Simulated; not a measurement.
# LiTa4O: from a guess to a relaxed structure, part 3 of 4

Where does this trial cell of LiTa4O go when cell and atoms are let free?

DFT PBE, scalar-relativistic, plane waves, PAW. Earlier steps stand in the parts before.

### 5 Spin check on a coarse mesh

input.yaml reads:

```yaml
crystal:
  lattice:
    - [3.7052630333, -4.0611818187, 0.0]
    - [3.7052630333, 4.0611818187, 0.0]
    - [0.0, 0.0, 3.0845231923]
  atoms:
    - { symbol: Li, position: [0.5, 0.5, 0.5] }
    - { symbol: Ta, position: [0.7277171278, 0.2722828722, 0.0], spin: 1.0 }
    - { symbol: Ta, position: [0.8030497751, 0.8030497751, 0.5], spin: 1.0 }
    - { symbol: Ta, position: [0.2722828722, 0.7277171278, 0.0], spin: 1.0 }
    - { symbol: Ta, position: [0.1969502249, 0.1969502249, 0.5], spin: 1.0 }
    - { symbol: O, position: [0.0, 0.0, 0.0] }
basis:
  ecutwfc: 420
kpoints:
  mp_grid: { grid: [4, 4, 6] }
hamiltonian:
  xc: pbe
scf:
  occupations: { method: gaussian, width: 0.1 }
  lower_state_search: "off"
output:
  forces: true
  stress: true
  eigenvalues: true
  populations: true
magnetization:
  spin_polarized: true
```

Command:

```sh
dft run input.yaml --threads 1 --pin off --max-ram 2560MiB --backend cpu --events-out ev --progress --plain --runs-dir out
```

What it wrote, cut to the lines that bear on the results:

```text
[...]
SCF converged after 15 iterations
Magnetization: -0.0000 μB (30.5000 up, 30.5000 down)
Absolute magnetization: 0.0000 μB (∫|ρ↑−ρ↓|, with the PAW one-centre terms)
Spin contamination: 0.0000 ħ² per cell (⟨S²⟩ above its minimum at these occupations)
[...]
       -0.000000       0.117444       0.000000
       -0.000000       0.000000      -0.010345
  P = ⅓ Tr σ = 0.1054 GPa (1.054 kbar)
--- Band table (eV; the first three rows and the last of 56) ---
[...]
--- Löwdin populations: 6 sites ---
  site symbol       q [e]    m [muB]
     0     Li      2.6516    -0.0000
     1     Ta     12.8464    -0.0000
     2     Ta     12.7399     0.0000
     3     Ta     12.8464    -0.0000
     4     Ta     12.7399     0.0000
     5      O      6.5265     0.0000
  spilling = 0.010643 (of n_electrons = 61.000000)
```

Wall time 22 s (1 thread of Arm Neoverse V2, shared host); peak memory 0.44 GiB.

By site:

```csv
atom,Löwdin electrons
Li1,2.65
Ta2,12.85
Ta3,12.74
Ta4,12.85
Ta5,12.74
O6,6.53
```

The Löwdin counts miss 0.65 of the 61 electrons, which the atomic orbitals do not span, so they are no charges.

The same cell is solved with trial moments on Ta. The largest site moment that stays is 0.00 μB and the cell's total 0.00 μB. The workflow keeps spin only above 0.25 μB on a site, so the next run goes without spin.

### 6 Relaxation on the finer mesh

The end of the coarse run is made exact in the group found at a tolerance of 0.06 Å and reduced to its primitive cell.

input.yaml reads:

```yaml
crystal:
  lattice:
    - [3.7052630333, -4.0611818187, 0.0]
    - [3.7052630333, 4.0611818187, 0.0]
    - [0.0, 0.0, 3.0845231923]
  atoms:
    - { symbol: Li, position: [0.5, 0.5, 0.5] }
    - { symbol: Ta, position: [0.7277171278, 0.2722828722, 0.0] }
    - { symbol: Ta, position: [0.8030497751, 0.8030497751, 0.5] }
    - { symbol: Ta, position: [0.2722828722, 0.7277171278, 0.0] }
    - { symbol: Ta, position: [0.1969502249, 0.1969502249, 0.5] }
    - { symbol: O, position: [0.0, 0.0, 0.0] }
basis:
  ecutwfc: 420
kpoints:
  mp_grid: { grid: [8, 8, 12] }
hamiltonian:
  xc: pbe
scf:
  occupations: { method: gaussian, width: 0.1 }
output:
  forces: true
  stress: true
  eigenvalues: true
relax:
  adjacent_minimum: "off"
  f_tol: 0.01
  max_steps: 80
  cell: { stress_tol: 0.05 }
```

Command:

```sh
dft run input.yaml --threads 1 --pin off --max-ram 2560MiB --backend cpu --events-out ev --progress --plain --runs-dir out
```

What it wrote:

```text
Warning: RAYON_NUM_THREADS=1 ignored (pool sized by the plan → 1); use --threads N
Engine: dft, aarch64-unknown-linux-gnu
Pseudopotentials: kind: paw
Pseudopotential: Li, paw, valence charge 3, recommended cutoff 420 eV (normal), Li.paw
Pseudopotential: Ta, paw, valence charge 13, recommended cutoff 420 eV (normal), Ta.paw
Pseudopotential: O, paw, valence charge 6, recommended cutoff 420 eV (normal), O.paw
Functional definition: PBE
  parameter kappa = 0.804
  parameter beta = 0.06672455060314922
  exchange = pbe_x(kappa = kappa, mu = beta*pi^2/3)
  correlation = pbe_c(beta = beta)
Crystal: 6 atoms, lattice volume = 92.830 Å³
Basis set: ecut = 420 eV, 1823 PW (Γ), exchange–correlation on 80×80×48 points (8 copies of the dense FFT grid, shifted against one another)
Bands: 37, of which v1, the nominal top of the filled ones, is band 31 counted from 1 (30 counted from 0)
Symmetry: 8 space group operations
Space group: Cmmm (ITA 65), of the structure as read, at distance tolerance 4.5e-5 Å
k-points: 147 of 768
Non-local potential: Li, projectors of the file, l = 0: 3, l = 1: 2, l = 2: 1
Non-local potential: Ta, projectors of the file, l = 0: 3, l = 1: 2, l = 2: 2, l = 3: 1
Non-local potential: O, projectors of the file, l = 0: 2, l = 1: 2, l = 2: 1
PAW form: soft (Blöchl's): semilocal exchange-correlation on the pseudo side does not see the compensation charge
PAW one-centre angular grid: Li, 110 points (default); XC on 64 Gauss nodes
PAW one-centre angular grid: Ta, 590 points (default); XC on 64 Gauss nodes
PAW one-centre angular grid: O, 110 points (default); XC on 64 Gauss nodes
Initial density: superposition of atomic densities (neutral atoms: chi_scale 0, normalization atom), corrected by the library's trained network
Initial wavefunctions: pseudopotential atomic-orbital guess
Functional: x = pbe(κ = 0.804, μ = 0.2195149727645171), c = pbe(β = 0.06672455060314922)
SCF iter   1: F=—  HF=-40497.434132 eV  |F-HF|=—  |Δ(HF+E_count)|=         —  Δρ=1.10e-2  dr2=2.52e-1  ethr=1.77e-3  ⟨swp⟩=4.7  Hψ=21223  notcnv=0
preconditioner: auto → Kerker (q_TF=auto, 2.544 Å⁻¹)  [metal: Δε(μ)=0.008 eV  Ē_g=5.195 eV  σ=0.100 eV  W_gap=0.05  n_scr=26 (ndim 8)  ℏωp=19.3 eV  f_vac=0.000  D(μ)=3.18/eV (n_scr^D=26)]
SCF iter   2: F=—  HF=-40497.398614 eV  |F-HF|=—  |Δ(HF+E_count)|=   3.55e-2  Δρ=5.91e-3  dr2=4.74e-2  ethr=4.13e-4  ⟨swp⟩=1.1  Hψ=6623  notcnv=0  defer=3
SCF iter   3: F=—  HF=-40497.386884 eV  |F-HF|=—  |Δ(HF+E_count)|=   1.17e-2  Δρ=2.31e-3  dr2=8.18e-3  ethr=7.77e-5  ⟨swp⟩=2.0  Hψ=6060  notcnv=0  defer=3
SCF iter   4: F=—  HF=-40497.384403 eV  |F-HF|=—  |Δ(HF+E_count)|=   2.48e-3  Δρ=4.76e-4  dr2=2.45e-4  ethr=1.34e-5  ⟨swp⟩=2.0  Hψ=6633  notcnv=0  defer=3
SCF iter   5: F=—  HF=-40497.384345 eV  |F-HF|=—  |Δ(HF+E_count)|=   5.79e-5  Δρ=1.75e-4  dr2=2.64e-5  ethr=4.02e-7  ⟨swp⟩=2.0  Hψ=7223  notcnv=0  defer=3
SCF iter   6: F=—  HF=-40497.384326 eV  |F-HF|=—  |Δ(HF+E_count)|=   1.93e-5  Δρ=3.93e-5  dr2=1.78e-6  ethr=4.32e-8  ⟨swp⟩=2.0  Hψ=7039  notcnv=0  defer=40
SCF iter   7: F=-40497.384325 eV  HF=-40497.384325 eV  |F-HF|=2.87e-8  |Δ(HF+E_count)|=   2.12e-7  Δρ=7.00e-6  dr2=6.54e-8  ethr=1.64e-10  ⟨swp⟩=8.5  Hψ=24945  notcnv=0
SCF 1 converged in 7 iterations: F = -40497.384325 eV  dr2 = 6.54e-8
relax step   1: F+E_penalty+E_count = -40497.38432527 eV  Δ(F+E_penalty+E_count) = +0.000e0 eV  max|allowed force component| = 7.802e-2 eV/Å  Δτ_max = 0.0000 Å  P = +0.069 GPa  Ω = 92.830 Å³  (7 SCF iters, dr2 threshold 1.00e-7 eV, accepted)
Crystal: 6 atoms, lattice volume = 92.638 Å³
Basis set: ecut = 420 eV, 1815 PW (Γ), exchange–correlation on 80×80×48 points (8 copies of the dense FFT grid, shifted against one another)
Initial density: handed on by an earlier stage of this run
Initial wavefunctions: those handed on with the density
iter 1 solved again at ethr=1.25e-5 eV; its pass at ethr=3.10e-3 eV (dr2=7.65e-3 eV) is discarded
SCF iter   1: F=—  HF=-40497.392177 eV  |F-HF|=—  |Δ(HF+E_count)|=         —  Δρ=2.53e-3  dr2=7.42e-3  ethr=1.25e-5  ⟨swp⟩=1.8  Hψ=27775  notcnv=0
preconditioner: auto → Kerker (q_TF=auto, 2.545 Å⁻¹)  [metal: Δε(μ)=0.004 eV  Ē_g=5.200 eV  σ=0.100 eV  W_gap=0.02  n_scr=26 (ndim 8)  ℏωp=19.3 eV  f_vac=0.000  D(μ)=3.56/eV (n_scr^D=30)]
SCF iter   2: F=—  HF=-40497.390839 eV  |F-HF|=—  |Δ(HF+E_count)|=   1.34e-3  Δρ=1.41e-3  dr2=2.36e-3  ethr=1.22e-5  ⟨swp⟩=1.3  Hψ=5502  notcnv=0
SCF iter   3: F=—  HF=-40497.390173 eV  |F-HF|=—  |Δ(HF+E_count)|=   6.67e-4  Δρ=2.10e-4  dr2=5.66e-5  ethr=3.86e-6  ⟨swp⟩=2.0  Hψ=7061  notcnv=0
SCF iter   4: F=—  HF=-40497.390147 eV  |F-HF|=—  |Δ(HF+E_count)|=   2.55e-5  Δρ=7.44e-5  dr2=2.97e-6  ethr=9.28e-8  ⟨swp⟩=2.0  Hψ=7672  notcnv=0
iter 5 did not close the SCF: its close was put off for the readings that it lacked (scf_convergence_deferred on its scf_iter line)
SCF iter   5: F=-40497.390146 eV  HF=-40497.390147 eV  |F-HF|=1.74e-7  |Δ(HF+E_count)|=   4.19e-7  Δρ=1.67e-5  dr2=2.48e-7  ethr=4.86e-9  ⟨swp⟩=2.0  Hψ=7291  notcnv=0
SCF iter   6: F=-40497.390147 eV  HF=-40497.390147 eV  |F-HF|=2.61e-9  |Δ(HF+E_count)|=   3.26e-8  Δρ=3.11e-6  dr2=8.38e-9  ethr=4.07e-10  ⟨swp⟩=3.3  Hψ=19913  notcnv=0
SCF 2 converged in 6 iterations: F = -40497.390147 eV  dr2 = 8.38e-9
relax step   2: F+E_penalty+E_count = -40497.39014657 eV  Δ(F+E_penalty+E_count) = -5.821e-3 eV  max|allowed force component| = 7.914e-2 eV/Å  Δτ_max = 0.0102 Å  P = +0.519 GPa  Ω = 92.638 Å³  energy of the carried Pulay correction = +2.059e-4 eV  (6 SCF iters, dr2 threshold 6.00e-7 eV, accepted)
Crystal: 6 atoms, lattice volume = 93.108 Å³
iter 1 solved again at ethr=1.54e-6 eV; its pass at ethr=3.10e-3 eV (dr2=9.37e-4 eV) is discarded
SCF iter   1: F=—  HF=-40497.390252 eV  |F-HF|=—  |Δ(HF+E_count)|=         —  Δρ=7.31e-4  dr2=9.89e-4  ethr=1.54e-6  ⟨swp⟩=2.1  Hψ=25985  notcnv=0
preconditioner: auto → Kerker (q_TF=auto, 2.543 Å⁻¹)  [metal: Δε(μ)=0.001 eV  Ē_g=5.174 eV  σ=0.100 eV  W_gap=0.01  n_scr=26 (ndim 8)  ℏωp=19.2 eV  f_vac=0.000  D(μ)=3.69/eV (n_scr^D=38)]
SCF iter   2: F=—  HF=-40497.390128 eV  |F-HF|=—  |Δ(HF+E_count)|=   1.25e-4  Δρ=4.21e-4  dr2=3.48e-4  ethr=1.54e-6  ⟨swp⟩=1.0  Hψ=5439  notcnv=0
SCF iter   3: F=—  HF=-40497.390036 eV  |F-HF|=—  |Δ(HF+E_count)|=   9.17e-5  Δρ=7.08e-5  dr2=1.19e-5  ethr=5.71e-7  ⟨swp⟩=2.0  Hψ=6820  notcnv=0
SCF iter   4: F=—  HF=-40497.390033 eV  |F-HF|=—  |Δ(HF+E_count)|=   2.49e-6  Δρ=3.23e-5  dr2=7.38e-7  ethr=1.95e-8  ⟨swp⟩=2.0  Hψ=7338  notcnv=0
iter 5 did not close the SCF: its close was put off for the readings that it lacked (scf_convergence_deferred on its scf_iter line)
SCF iter   5: F=-40497.390033 eV  HF=-40497.390033 eV  |F-HF|=2.31e-8  |Δ(HF+E_count)|=   1.55e-7  Δρ=6.83e-6  dr2=4.29e-8  ethr=1.21e-9  ⟨swp⟩=2.0  Hψ=7412  notcnv=0
SCF iter   6: F=-40497.390033 eV  HF=-40497.390033 eV  |F-HF|=4.58e-10  |Δ(HF+E_count)|=   7.01e-9  Δρ=1.46e-6  dr2=1.84e-9  ethr=7.04e-11  ⟨swp⟩=2.3  Hψ=16580  notcnv=0
SCF 3 converged in 6 iterations: F = -40497.390033 eV  dr2 = 1.84e-9
relax step   3: F+E_penalty+E_count = -40497.39003320 eV  Δ(F+E_penalty+E_count) = +1.134e-4 eV  max|allowed force component| = 4.782e-2 eV/Å  Δτ_max = 0.0054 Å  P = -0.495 GPa  Ω = 93.108 Å³  energy of the carried Pulay correction = -2.971e-4 eV  (6 SCF iters, dr2 threshold 6.00e-7 eV, accepted)
Crystal: 6 atoms, lattice volume = 92.893 Å³
iter 1 solved again at ethr=1.73e-7 eV; its pass at ethr=3.10e-3 eV (dr2=1.06e-4 eV) is discarded
SCF iter   1: F=—  HF=-40497.390748 eV  |F-HF|=—  |Δ(HF+E_count)|=         —  Δρ=2.29e-4  dr2=1.09e-4  ethr=1.73e-7  ⟨swp⟩=2.1  Hψ=26020  notcnv=0
preconditioner: auto → Kerker (q_TF=auto, 2.544 Å⁻¹)  [metal: Δε(μ)=0.005 eV  Ē_g=5.186 eV  σ=0.100 eV  W_gap=0.03  n_scr=26 (ndim 8)  ℏωp=19.3 eV  f_vac=0.000  D(μ)=3.65/eV (n_scr^D=38)]
SCF iter   2: F=—  HF=-40497.390721 eV  |F-HF|=—  |Δ(HF+E_count)|=   2.71e-5  Δρ=1.33e-4  dr2=3.44e-5  ethr=1.73e-7  ⟨swp⟩=1.0  Hψ=5439  notcnv=0
SCF iter   3: F=—  HF=-40497.390714 eV  |F-HF|=—  |Δ(HF+E_count)|=   7.03e-6  Δρ=2.53e-5  dr2=1.43e-6  ethr=5.64e-8  ⟨swp⟩=2.0  Hψ=6862  notcnv=0
iter 4 did not close the SCF: its close was put off for the readings that it lacked (scf_convergence_deferred on its scf_iter line)
SCF iter   4: F=-40497.390714 eV  HF=-40497.390714 eV  |F-HF|=3.84e-8  |Δ(HF+E_count)|=   2.88e-7  Δρ=1.06e-5  dr2=7.61e-8  ethr=2.34e-9  ⟨swp⟩=2.0  Hψ=7301  notcnv=0
iter 5 did not close the SCF: its close was put off for the readings that it lacked (scf_convergence_deferred on its scf_iter line)
SCF iter   5: F=-40497.390714 eV  HF=-40497.390714 eV  |F-HF|=2.31e-9  |Δ(HF+E_count)|=   1.60e-8  Δρ=2.00e-6  dr2=4.11e-9  ethr=1.25e-10  ⟨swp⟩=2.0  Hψ=7396  notcnv=0
SCF iter   6: F=-40497.390714 eV  HF=-40497.390714 eV  |F-HF|=6.55e-11  |Δ(HF+E_count)|=  5.38e-10  Δρ=3.65e-7  dr2=1.25e-10  ethr=6.73e-12  ⟨swp⟩=1.1  Hψ=13329  notcnv=0
SCF 4 converged in 6 iterations: F = -40497.390714 eV  dr2 = 1.25e-10
relax step   4: F+E_penalty+E_count = -40497.39071395 eV  Δ(F+E_penalty+E_count) = -6.808e-4 eV  max|allowed force component| = 6.821e-3 eV/Å  Δτ_max = 0.0016 Å  P = -0.036 GPa  Ω = 92.893 Å³  energy of the carried Pulay correction = -6.714e-5 eV  (6 SCF iters, dr2 threshold 6.00e-7 eV, accepted)
Crystal: 6 atoms, lattice volume = 92.875 Å³
iter 1 solved again at ethr=6.28e-9 eV; its pass at ethr=3.10e-3 eV (dr2=3.83e-6 eV) is discarded
SCF iter   1: F=—  HF=-40497.390763 eV  |F-HF|=—  |Δ(HF+E_count)|=         —  Δρ=4.66e-5  dr2=4.14e-6  ethr=6.28e-9  ⟨swp⟩=2.5  Hψ=26233  notcnv=0
preconditioner: auto → Kerker (q_TF=auto, 2.544 Å⁻¹)  [metal: Δε(μ)=0.005 eV  Ē_g=5.188 eV  σ=0.100 eV  W_gap=0.03  n_scr=26 (ndim 8)  ℏωp=19.3 eV  f_vac=0.000  D(μ)=3.65/eV (n_scr^D=38)]
SCF iter   2: F=—  HF=-40497.390748 eV  |F-HF|=—  |Δ(HF+E_count)|=   1.53e-5  Δρ=2.50e-5  dr2=9.88e-7  ethr=6.28e-9  ⟨swp⟩=1.1  Hψ=5454  notcnv=0
SCF iter   3: F=—  HF=-40497.390748 eV  |F-HF|=—  |Δ(HF+E_count)|=   1.65e-7  Δρ=5.35e-6  dr2=5.26e-8  ethr=1.62e-9  ⟨swp⟩=1.8  Hψ=5791  notcnv=0
iter 4 did not close the SCF: its close was put off for the readings that it lacked (scf_convergence_deferred on its scf_iter line)
SCF iter   4: F=-40497.390748 eV  HF=-40497.390748 eV  |F-HF|=1.24e-9  |Δ(HF+E_count)|=   9.44e-9  Δρ=1.89e-6  dr2=2.31e-9  ethr=8.63e-11  ⟨swp⟩=2.0  Hψ=7082  notcnv=0
iter 5 did not close the SCF: its close was put off for the readings that it lacked (scf_convergence_deferred on its scf_iter line)
SCF iter   5: F=-40497.390748 eV  HF=-40497.390748 eV  |F-HF|=2.76e-10  |Δ(HF+E_count)|=  5.46e-10  Δρ=4.77e-7  dr2=3.25e-10  ethr=3.79e-12  ⟨swp⟩=2.0  Hψ=7420  notcnv=0
SCF iter   6: F=-40497.390748 eV  HF=-40497.390748 eV  |F-HF|=1.46e-11  |Δ(HF+E_count)|=  7.28e-11  Δρ=1.01e-7  dr2=1.12e-11  ethr=1.00e-12  ⟨swp⟩=2.0  Hψ=14732  notcnv=0
SCF 5 converged in 6 iterations: F = -40497.390748 eV  dr2 = 1.12e-11
relax step   5: F+E_penalty+E_count = -40497.39074785 eV  Δ(F+E_penalty+E_count) = -3.390e-5 eV  max|allowed force component| = 2.398e-3 eV/Å  Δτ_max = 0.0002 Å  P = -0.003 GPa  Ω = 92.875 Å³  energy of the carried Pulay correction = -4.747e-5 eV  (6 SCF iters, dr2 threshold 2.60e-8 eV, accepted)
Initial wavefunctions: pseudopotential atomic-orbital guess (no wavefunctions were taken with the density)
iter 1 solved again at ethr=3.72e-8 eV; its pass at ethr=3.10e-3 eV (dr2=2.27e-5 eV) is discarded
SCF iter   1: F=—  HF=-40497.390870 eV  |F-HF|=—  |Δ(HF+E_count)|=         —  Δρ=1.41e-4  dr2=5.64e-7  ethr=3.72e-8  ⟨swp⟩=3.6  Hψ=36755  notcnv=0
SCF iter   2: F=—  HF=-40497.390886 eV  |F-HF|=—  |Δ(HF+E_count)|=   1.64e-5  Δρ=7.21e-5  dr2=1.49e-7  ethr=9.24e-10  ⟨swp⟩=2.0  Hψ=7147  notcnv=0
SCF iter   3: F=—  HF=-40497.390898 eV  |F-HF|=—  |Δ(HF+E_count)|=   1.14e-5  Δρ=1.34e-6  dr2=8.49e-10  ethr=2.43e-10  ⟨swp⟩=2.0  Hψ=6225  notcnv=0
SCF iter   4: F=—  HF=-40497.390898 eV  |F-HF|=—  |Δ(HF+E_count)|=  1.02e-10  Δρ=5.43e-7  dr2=1.22e-10  ethr=1.39e-12  ⟨swp⟩=2.0  Hψ=7786  notcnv=0
iter 5 did not close the SCF: its close was put off for the readings that it lacked (scf_convergence_deferred on its scf_iter line)
SCF iter   5: F=-40497.390898 eV  HF=-40497.390898 eV  |F-HF|=1.46e-11  |Δ(HF+E_count)|=  2.33e-10  Δρ=8.37e-8  dr2=6.93e-12  ethr=1.00e-12  ⟨swp⟩=1.0  Hψ=5439  notcnv=0
SCF iter   6: F=-40497.390898 eV  HF=-40497.390898 eV  |F-HF|=1.46e-11  |Δ(HF+E_count)|=  1.46e-11  Δρ=2.38e-8  dr2=3.97e-13  ethr=1.00e-12  ⟨swp⟩=3.4  Hψ=17856  notcnv=0
SCF 6 converged in 6 iterations: F = -40497.390898 eV  dr2 = 3.97e-13
relax step   6: F+E_penalty+E_count = -40497.39089777 eV  Δ(F+E_penalty+E_count) = -1.499e-4 eV  max|allowed force component| = 2.388e-3 eV/Å  Δτ_max = 0.0000 Å  P = -0.000 GPa  Ω = 92.875 Å³  stress off target by 3.74e-2 GPa  SCF on the basis re-selected at this cell (its energy is not comparable with the rows above)  (6 SCF iters)
basis re-selected at this cell: Δ(F+E_penalty+E_count) = -1.499e-4 eV, ΔP = +0.003 GPa vs the last step (what re-selecting the basis moved, of the pressure what is left beyond the Pulay correction that the steps carried, after the strain that the cell walked since its last selection, with what the two solves' SCF thresholds leave and, on support functions, any second-order correction that the steps lacked; it is no measure of the basis error at this ecutwfc). This SCF's stress stands 3.74e-2 GPa from its target on what of the cell is left free (relax.cell.stress_tol is 5.00e-2 GPa) and its largest allowed force component is 2.39e-3 eV/Å (relax.f_tol is 1.00e-2 eV/Å): within both
SCF converged after 6 iterations
Free energy (F): -40497.390898 eV
Harris-Foulkes:  -40497.390898 eV  (|F-HF|=1.46e-11)
Internal energy: -40497.372639 eV  (E = F + TS)
E sigma→0 (E₀):  -40497.381768 eV
Entropy (-TS):   -0.018259 eV (-3.043 meV/atom)
Fermi energy:    16.061367 eV
--- Per-component energies (eV) ---
  E_band       = -623.996012
  E_kinetic    = 1660.198662
  E_local      = -3185.798104  (includes V_loc(G=0)·N_el)
  E_nonlocal   = 71.320315
  E_hartree    = 1124.806139
  E_xc         = -955.909224
  E_vxc        = -921.085073  (∫ρ·V_xc dr)
  E_paw        = -33764.448282  (= ΣΔE_a)
  E_vpaw       = -498.247252  (= ΣTr[D̂ρ^β])
  E_aug_tail   = 0.003156  (compensation charges beyond the density's cutoff)
  E_ewald      = -5447.545301
  E_smearing   = -0.018259  (= −TS)
  E_closure    = -0.000000  (closes the sum)
  Σ components = -40497.390898   (vs F -40497.390898, Δ=0.00e0)
--- Forces (eV/Å), atoms counted from 1 ---
  atom   1  Li     0.00000000     0.00000000     0.00000000
  atom   2  Ta     0.00000000    -0.00151586     0.00000000
  atom   3  Ta    -0.00238806    -0.00000000     0.00000000
  atom   4  Ta    -0.00000000     0.00151586    -0.00000000
  atom   5  Ta     0.00238806     0.00000000    -0.00000000
  atom   6  O     -0.00000000     0.00000000     0.00000000
  max |Σ_I F_I| component: 6.51e-18 eV/Å
--- Stress (GPa, compression-positive) ---
        0.037356       0.000000      -0.000000
        0.000000      -0.033669       0.000000
       -0.000000       0.000000      -0.004970
  P = ⅓ Tr σ = -0.0004 GPa (-0.004 kbar)
--- Band table (eV; the first three rows and the last of 147) ---
  k-point 0: bands = ["-52.3393", "-52.3186", "-51.9825", "-51.9818", "-28.6692", "-19.3499", "-18.9355", "-18.8605", "-18.8213", "-18.7804", "-18.7096", "-18.5500", "-18.4222", "-18.3657", "-18.3052", "-18.0968", "-18.0860", "-6.2463", "6.6835", "7.1073", "7.7393", "9.6813", "12.2790", "12.6610", "13.7147", "14.1948", "15.0152", "15.4259", "16.0221", "16.4101", "16.5840", "16.7210", "17.0664", "17.3902", "17.5666", "17.7527", "17.8619"]
  k-point 1: bands = ["-52.3375", "-52.3171", "-51.9811", "-51.9806", "-28.6686", "-19.3390", "-18.9245", "-18.8550", "-18.8183", "-18.8113", "-18.7415", "-18.5504", "-18.4291", "-18.3656", "-18.3096", "-18.1240", "-18.1154", "-6.2320", "6.7807", "7.1375", "7.6078", "9.8974", "12.4340", "12.8334", "13.6709", "14.2387", "15.0438", "15.3015", "16.1996", "16.3227", "16.3274", "16.5590", "16.8909", "17.2378", "17.4983", "17.8629", "18.2134"]
  k-point 2: bands = ["-52.3328", "-52.3129", "-51.9773", "-51.9772", "-28.6667", "-19.3103", "-18.9153", "-18.8928", "-18.8564", "-18.8107", "-18.7826", "-18.5559", "-18.4509", "-18.3657", "-18.3230", "-18.1964", "-18.1948", "-6.1960", "7.0272", "7.2157", "7.3339", "10.4291", "12.8491", "13.3038", "13.5915", "14.3142", "14.8888", "15.1674", "15.7998", "16.1395", "16.2438", "16.5775", "16.7150", "16.8097", "17.5981", "18.1069", "18.1858"]
  k-point 146: bands = ["-52.3133", "-52.2958", "-51.9625", "-51.9622", "-28.6594", "-19.4308", "-19.2251", "-19.1185", "-18.8160", "-18.7466", "-18.6183", "-18.6120", "-18.5503", "-18.4578", "-18.3768", "-18.3728", "-18.3592", "-6.1129", "6.6523", "7.3544", "7.5702", "12.5056", "12.7299", "13.2620", "13.3430", "13.3935", "14.2624", "14.7107", "15.2008", "16.4916", "16.8888", "17.3190", "17.9418", "17.9779", "19.0987", "19.4209", "19.4954"]
--- Relaxed structure (5 steps of the walk, 5 accepted, 1 SCFs on fresh bases) ---
  F+E_penalty+E_count = -40497.39089777 eV   max|allowed force component| = 2.388e-3 eV/Å   (the final SCF, on the basis selected at the relaxed cell)
  cell:  # Å, volume = 92.8746 Å³
    - [3.739686018797432, -4.066375903269125, 7.171333317149603e-33]
    - [3.739686018797432, 4.066375903269125, 1.6544051131766735e-33]
    - [3.5423852074307135e-33, -2.095091251154045e-33, 3.0536840168474066]
  atoms:
    - { symbol: Li, position: [0.5, 0.5, 0.49999999999999994] }
    - { symbol: Ta, position: [0.7290636966321271, 0.2709363033678729, -6.260109801641397e-34] }
    - { symbol: Ta, position: [0.801149745676992, 0.801149745676992, 0.49999999999999994] }
    - { symbol: Ta, position: [0.2709363033678729, 0.7290636966321271, 8.710495638283891e-34] }
    - { symbol: Ta, position: [0.19885025432300774, 0.19885025432300774, 0.49999999999999994] }
    - { symbol: O, position: [5.364542179667579e-20, 5.364542179667579e-20, -1.1089337362907618e-34] }
```

Wall time 2.7 min (1 thread of Arm Neoverse V2, shared host); peak memory 0.63 GiB.

The steps of the relaxation:

| step | E - E(step 1) (eV/cell) | largest force component (eV/Å) | pressure (GPa) | volume (Å³) |
| --- | --- | --- | --- | --- |
| 1 | 0.0000 | 0.0780 | 0.07 | 92.83 |
| 2 | -0.0058 | 0.0791 | 0.52 | 92.64 |
| 3 | -0.0057 | 0.0478 | -0.50 | 93.11 |
| 4 | -0.0064 | 0.0068 | -0.04 | 92.89 |
| 5 | -0.0064 | 0.0024 | 0.00 | 92.87 |
| 6 | -0.0066 | 0.0024 | 0.00 | 92.87 |

Step 1 is the start. Step 6 repeats the geometry before it on a plane-wave basis chosen anew for that cell, so its energy need not be comparable with the rows above.

Lengths and angles in the start's conventional setting:

|  | before | after | change |
| --- | --- | --- | --- |
| a (Å) | 7.411 | 7.479 | +0.9 % |
| b (Å) | 8.122 | 8.133 | +0.1 % |
| c (Å) | 3.085 | 3.054 | -1.0 % |
| volume (Å³/atom) | 15.47 | 15.48 | 0.0 % |
| shortest distance (Å) | 2.123 | 2.131 | +0.4 % |
| space group (0.01 Å) | Cmmm | Cmmm | same |

Forces and stress were held to the start's 8 operations: a distortion of lower symmetry was not tested.

[end of part 3 of 4]
